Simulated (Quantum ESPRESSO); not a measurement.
Set up this calculation in Quantum ESPRESSO 7.5, as the native input.

```yaml
Task: band structure
Functional: r2SCAN
Potentials_or_basis: SG15 PBE 1.2
Cutoff: 952 eV
Density_cutoff: 3810 eV
k_mesh: 6 × 6 × 3
Occupations: fermi-dirac, width 0.05 eV
Spin: no spin polarisation
Symmetry: off
Mixing_beta: 0.5
Most_SCF_iterations: 120
SCF_threshold: 1e-08 Ry
```

The system is Cd2TeS.

```
CELL_PARAMETERS angstrom
4.44222 0.00000 0.00000
-2.22111 3.84707 0.00000
0.00000 0.00000 7.26964
ATOMIC_POSITIONS crystal
Te 0.00000 0.00000 0.63004
Cd 0.00000 0.00000 0.02425
Cd 0.66667 0.33333 0.47354
S 0.66667 0.33333 0.12016
```

The cell comes from a database or a generator and needn't be the stable form of this composition.

The input as run:

pw.in

```
&CONTROL
  calculation = 'scf'
  prefix = 'pwscf'
  outdir = './tmp'
  pseudo_dir = './pseudo'
  tprnfor = .true.
  tstress = .true.
  disk_io = 'low'
/
&SYSTEM
  ibrav = 0
  celldm(1) = 8
  nat = 4
  ntyp = 3
  ecutwfc = 70
  nbnd = 42
  input_dft = 'r2scan'
  occupations = 'smearing'
  smearing = 'fd'
  degauss = 0.00367493
  nosym = .true.
/
&ELECTRONS
  conv_thr = 1d-08
  electron_maxstep = 120
  mixing_beta = 0.5
/
ATOMIC_SPECIES
Te   127.6000 Te_ONCV_PBE-1.2.upf
Cd   112.4140 Cd_ONCV_PBE-1.2.upf
S     32.0600 S_ONCV_PBE-1.2.upf
CELL_PARAMETERS alat
  1.0493217953915   0.0000000000000   0.0000000000000
 -0.5246608976957   0.9087393315595   0.0000000000000
  0.0000000000000   0.0000000000000   1.7172023969992
ATOMIC_POSITIONS crystal
Te     0.0000000000    0.0000000000    0.6300380000
Cd     0.0000000000    0.0000000000    0.0242550000
Cd     0.6666666667    0.3333333333    0.4735420000
S      0.6666666667    0.3333333333    0.1201650000
K_POINTS automatic
6 6 3 0 0 0
```

bands.in

```
&CONTROL
  calculation = 'bands'
  prefix = 'pwscf'
  outdir = './tmp'
  pseudo_dir = './pseudo'
  disk_io = 'low'
  verbosity = 'high'
/
&SYSTEM
  ibrav = 0
  celldm(1) = 8
  nat = 4
  ntyp = 3
  ecutwfc = 70
  nbnd = 42
  input_dft = 'r2scan'
  occupations = 'smearing'
  smearing = 'fd'
  degauss = 0.00367493
  nosym = .true.
/
&ELECTRONS
  conv_thr = 1d-08
  electron_maxstep = 120
  mixing_beta = 0.5
  diago_full_acc = .true.
  startingwfc = 'random'
/
ATOMIC_SPECIES
Te   127.6000 Te_ONCV_PBE-1.2.upf
Cd   112.4140 Cd_ONCV_PBE-1.2.upf
S     32.0600 S_ONCV_PBE-1.2.upf
CELL_PARAMETERS alat
  1.0493217953915   0.0000000000000   0.0000000000000
 -0.5246608976957   0.9087393315595   0.0000000000000
  0.0000000000000   0.0000000000000   1.7172023969992
ATOMIC_POSITIONS crystal
Te     0.0000000000    0.0000000000    0.6300380000
Cd     0.0000000000    0.0000000000    0.0242550000
Cd     0.6666666667    0.3333333333    0.4735420000
S      0.6666666667    0.3333333333    0.1201650000
K_POINTS crystal
60
 0.0000000000  0.0000000000  0.0000000000 1
 0.0625000000  0.0000000000  0.0000000000 1
 0.1250000000  0.0000000000  0.0000000000 1
 0.1875000000  0.0000000000  0.0000000000 1
 0.2500000000  0.0000000000  0.0000000000 1
 0.3125000000  0.0000000000  0.0000000000 1
 0.3750000000  0.0000000000  0.0000000000 1
 0.4375000000  0.0000000000  0.0000000000 1
 0.5000000000  0.0000000000  0.0000000000 1
 0.4583333333  0.0833333333  0.0000000000 1
 0.4166666667  0.1666666667  0.0000000000 1
 0.3750000000  0.2500000000  0.0000000000 1
 0.3333333333  0.3333333333  0.0000000000 1
 0.2962962963  0.2962962963  0.0000000000 1
 0.2592592593  0.2592592593  0.0000000000 1
 0.2222222222  0.2222222222  0.0000000000 1
 0.1851851852  0.1851851852  0.0000000000 1
 0.1481481481  0.1481481481  0.0000000000 1
 0.1111111111  0.1111111111  0.0000000000 1
 0.0740740741  0.0740740741  0.0000000000 1
 0.0370370370  0.0370370370  0.0000000000 1
 0.0000000000  0.0000000000  0.0000000000 1
 0.0000000000  0.0000000000  0.1250000000 1
 0.0000000000  0.0000000000  0.2500000000 1
 0.0000000000  0.0000000000  0.3750000000 1
 0.0000000000  0.0000000000  0.5000000000 1
 0.0625000000  0.0000000000  0.5000000000 1
 0.1250000000  0.0000000000  0.5000000000 1
 0.1875000000  0.0000000000  0.5000000000 1
 0.2500000000  0.0000000000  0.5000000000 1
 0.3125000000  0.0000000000  0.5000000000 1
 0.3750000000  0.0000000000  0.5000000000 1
 0.4375000000  0.0000000000  0.5000000000 1
 0.5000000000  0.0000000000  0.5000000000 1
 0.4666666667  0.0666666667  0.5000000000 1
 0.4333333333  0.1333333333  0.5000000000 1
 0.4000000000  0.2000000000  0.5000000000 1
 0.3666666667  0.2666666667  0.5000000000 1
 0.3333333333  0.3333333333  0.5000000000 1
 0.3000000000  0.3000000000  0.5000000000 1
 0.2666666667  0.2666666667  0.5000000000 1
 0.2333333333  0.2333333333  0.5000000000 1
 0.2000000000  0.2000000000  0.5000000000 1
 0.1666666667  0.1666666667  0.5000000000 1
 0.1333333333  0.1333333333  0.5000000000 1
 0.1000000000  0.1000000000  0.5000000000 1
 0.0666666667  0.0666666667  0.5000000000 1
 0.0333333333  0.0333333333  0.5000000000 1
 0.0000000000  0.0000000000  0.5000000000 1
 0.5000000000  0.0000000000  0.5000000000 1
 0.5000000000  0.0000000000  0.4000000000 1
 0.5000000000  0.0000000000  0.3000000000 1
 0.5000000000  0.0000000000  0.2000000000 1
 0.5000000000  0.0000000000  0.1000000000 1
 0.5000000000  0.0000000000  0.0000000000 1
 0.3333333333  0.3333333333  0.0000000000 1
 0.3333333333  0.3333333333  0.1250000000 1
 0.3333333333  0.3333333333  0.2500000000 1
 0.3333333333  0.3333333333  0.3750000000 1
 0.3333333333  0.3333333333  0.5000000000 1
```

Potentials or basis: SG15 PBE 1.2.

Launch:

```bash
$ OMP_NUM_THREADS=1 mpirun -n 4 pw.x -nk 2 -in pw.in > pw.out
$ OMP_NUM_THREADS=1 mpirun -n 4 pw.x -nk 4 -in bands.in > bands.out
```

Results of the run:

```json
{
  "Pressure": "-1.8 GPa",
  "Largest force": "0.070 eV/Å",
  "Band gap on the k mesh": "0.33 eV, direct",
  "Band gap along the path": "0.33 eV, direct"
}
```

Caveat: the potentials were made for another functional, which shifts forces and pressure; spin-orbit coupling is left out, which moves the levels of the heavy elements.

Run time: 7.6 min on 4 MPI ranks on Arm Neoverse V2, on a shared host, peak memory 0.68 GiB a rank.
